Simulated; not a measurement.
# Al3Ni2: short molecular dynamics, part 2 of 2

This session takes Al3Ni2 and sets out to follow short trajectories in a supercell.

DFT PBE, scalar-relativistic, plane waves, PAW. Earlier steps stand in the parts before.

### Step 7. A check of the last frame with more k-points

Input file input.yaml:

```yaml
crystal:
  lattice:
    - [4.1220316822, -7.139568304, 0.0]
    - [4.1220316822, 7.139568304, 0.0]
    - [0.0, 0.0, 10.0031479875]
  atoms:
    - { symbol: Al, position: [0.0166600756, 0.4650699688, 0.4928468362] }
    - { symbol: Al, position: [0.9741715718, 0.4392099054, 0.9951754949] }
    - { symbol: Al, position: [0.5400899228, 0.4524020816, 0.4830398682] }
    - { symbol: Al, position: [0.4826482696, 0.5345404212, 0.9870883182] }
    - { symbol: Al, position: [0.0339091073, 0.965058218, 0.5460055881] }
    - { symbol: Al, position: [0.9403319746, 0.9977685464, 0.0133483647] }
    - { symbol: Al, position: [0.5306404391, 0.0071789059, 0.4082504037] }
    - { symbol: Al, position: [0.5080681331, 0.9742783762, 0.9476237603] }
    - { symbol: Al, position: [0.3166902782, 0.1665258339, 0.3315280268] }
    - { symbol: Al, position: [0.286479585, 0.0982228293, 0.8361058969] }
    - { symbol: Al, position: [0.9083692085, 0.183749305, 0.3082105741] }
    - { symbol: Al, position: [0.8549869236, 0.1509373628, 0.7591662841] }
    - { symbol: Al, position: [0.2987543476, 0.6484173161, 0.303804651] }
    - { symbol: Al, position: [0.3104089989, 0.6510110599, 0.8087063979] }
    - { symbol: Al, position: [0.7766792115, 0.6670435595, 0.3105237028] }
    - { symbol: Al, position: [0.7687524864, 0.609812608, 0.8274517701] }
    - { symbol: Al, position: [0.6959947771, 0.3407720503, 0.1912638229] }
    - { symbol: Al, position: [0.7329039386, 0.3683792069, 0.6847527102] }
    - { symbol: Al, position: [0.2098742525, 0.3163476169, 0.1819028715] }
    - { symbol: Al, position: [0.2367054034, 0.2805322547, 0.6672936621] }
    - { symbol: Al, position: [0.6097614011, 0.8081612623, 0.1383811727] }
    - { symbol: Al, position: [0.6681619991, 0.787566155, 0.6561427235] }
    - { symbol: Al, position: [0.1333176425, 0.8210545576, 0.1748647389] }
    - { symbol: Al, position: [0.142896118, 0.7408200437, 0.6742252624] }
    - { symbol: Ni, position: [0.3725618616, 0.2182582797, 0.0898872586] }
    - { symbol: Ni, position: [0.3958740761, 0.1177093385, 0.5959660234] }
    - { symbol: Ni, position: [0.8086830634, 0.1470755025, 0.0884888113] }
    - { symbol: Ni, position: [0.836236891, 0.0988619278, 0.55045009] }
    - { symbol: Ni, position: [0.3105153225, 0.6521973518, 0.0811229088] }
    - { symbol: Ni, position: [0.3665439266, 0.6347515783, 0.5822686537] }
    - { symbol: Ni, position: [0.8209191218, 0.7074347959, 0.0528640674] }
    - { symbol: Ni, position: [0.8490928226, 0.6182810088, 0.5183856631] }
    - { symbol: Ni, position: [0.6993635701, 0.301134108, 0.388300506] }
    - { symbol: Ni, position: [0.6026979307, 0.2931005301, 0.9157608682] }
    - { symbol: Ni, position: [0.2227868542, 0.3690898601, 0.4316864275] }
    - { symbol: Ni, position: [0.1681308124, 0.3274935784, 0.935812078] }
    - { symbol: Ni, position: [0.7142440282, 0.856145777, 0.4128243816] }
    - { symbol: Ni, position: [0.707759414, 0.838261733, 0.875130597] }
    - { symbol: Ni, position: [0.0991835997, 0.791238536, 0.3886978737] }
    - { symbol: Ni, position: [0.138454488, 0.7878566195, 0.9205985189] }
basis:
  ecutwfc: 420
kpoints:
  mp_grid: { grid: [6, 6, 4] }
hamiltonian:
  xc: pbe
scf:
  occupations: { method: fermi_dirac, width: 0.2585 }
output:
  forces: true
  stress: true
  eigenvalues: true
  populations: true
```

Launch:

```console
$ dft run input.yaml --threads 4 --pin off --max-ram 9216MiB --backend cpu --events-out ev --progress --plain --runs-dir out
```

Output (excerpt; [...] marks lines left out):

```text
Warning: RAYON_NUM_THREADS=4 ignored (pool sized by the plan → 4); use --threads N
band count auto-derived: 232 (N_el = 360.0; filled up to band 180; 220 by the electrons, moments and atoms)
[...]
Pseudopotentials: kind: paw
Pseudopotential: Al, paw, valence charge 3, recommended cutoff 420 eV (normal), Al.paw
Pseudopotential: Ni, paw, valence charge 18, recommended cutoff 420 eV (normal), Ni.paw
Functional definition: PBE
[...]
Crystal: 40 atoms, lattice volume = 588.776 Å³
Basis set: ecut = 420 eV, 11511 PW (Γ), exchange–correlation on 120×120×144 points (8 copies of the dense FFT grid, shifted against one another)
Bands: 232, of which v1, the nominal top of the filled ones, is band 180 counted from 1 (179 counted from 0)
Symmetry: 1 space group operations
Space group: P1 (ITA 1), of the structure as read, at distance tolerance 8.4e-5 Å
k-points: 76 of 144 (time reversal used)
[...]
  site symbol       q [e]
     0     Al      3.2633
     1     Al      3.2046
     2     Al      3.2261
     3     Al      3.2174
     4     Al      3.1676
     5     Al      3.1387
     6     Al      3.1654
     7     Al      3.2002
     8     Al      3.1679
     9     Al      3.1950
    10     Al      3.1555
    11     Al      3.0732
    12     Al      3.1387
    13     Al      3.1765
    14     Al      3.2015
    15     Al      3.2098
    16     Al      3.1410
    17     Al      3.2308
    18     Al      3.1512
    19     Al      3.1392
    20     Al      3.1693
    21     Al      3.1840
    22     Al      3.1702
    23     Al      3.1817
    24     Ni     17.5714
    25     Ni     17.5081
    26     Ni     17.5744
    27     Ni     17.5505
    28     Ni     17.5505
    29     Ni     17.5268
    30     Ni     17.5535
    31     Ni     17.5368
    32     Ni     17.5827
    33     Ni     17.5245
    34     Ni     17.5397
    35     Ni     17.5153
    36     Ni     17.5578
    37     Ni     17.5798
    38     Ni     17.5683
    39     Ni     17.5175
  spilling = 0.008260 (of n_electrons = 360.000000)
```

Wall time 15 min (4 threads of Intel Xeon at 2.50GHz (Skylake/Cascade Lake), shared host); peak memory 7.7 GiB.

Per atom:

```
atom  Löwdin electrons
 Al1              3.26
 Al2              3.20
 Al3              3.23
 Al4              3.22
 Al5              3.17
 Al6              3.14
 Al7              3.17
 Al8              3.20
 Al9              3.17
Al10              3.20
Al11              3.16
Al12              3.07
Al13              3.14
Al14              3.18
Al15              3.20
Al16              3.21
Al17              3.14
Al18              3.23
Al19              3.15
Al20              3.14
Al21              3.17
Al22              3.18
Al23              3.17
Al24              3.18
Ni25             17.57
Ni26             17.51
Ni27             17.57
Ni28             17.55
Ni29             17.55
Ni30             17.53
Ni31             17.55
Ni32             17.54
Ni33             17.58
Ni34             17.52
Ni35             17.54
Ni36             17.52
Ni37             17.56
Ni38             17.58
Ni39             17.57
Ni40             17.52
```

The Löwdin counts miss 2.97 of the 360 electrons, which the atomic orbitals do not span, so they are no charges.

Against the trajectory's mesh the free energy moves by -0.7 meV/atom and the forces by up to 0.014 eV/Å.

### Step 8. Results

This closing draws on all 2 parts.

| quantity | value |
| --- | --- |
| mean temperature, second half (3000 K run) | 2510 K, spread 219 K |
| mean pressure, second half (3000 K run) | 6.0 GPa |
| mean potential energy above the perfect cell (3000 K run) | 373 meV/atom |
| mean square move, first to last frame (3000 K run) | Al 0.25, Ni 0.22 Å² |

**Reading.** Over the second half of the 3000 K run the temperature averages 2510 K, with a standard deviation of 219 K. Among the stored frames no atom gets farther than 0.9 Å from its first place (drift of the whole removed), against a shortest distance of 2.49 Å, so within this short run the atoms stay near their sites. The coarse mesh of the trajectory leaves force errors of up to 0.01 eV/Å. Runs this short are not equilibrated, so the means are rough. The final runs have no spin polarisation, so a magnetic state may lie lower.
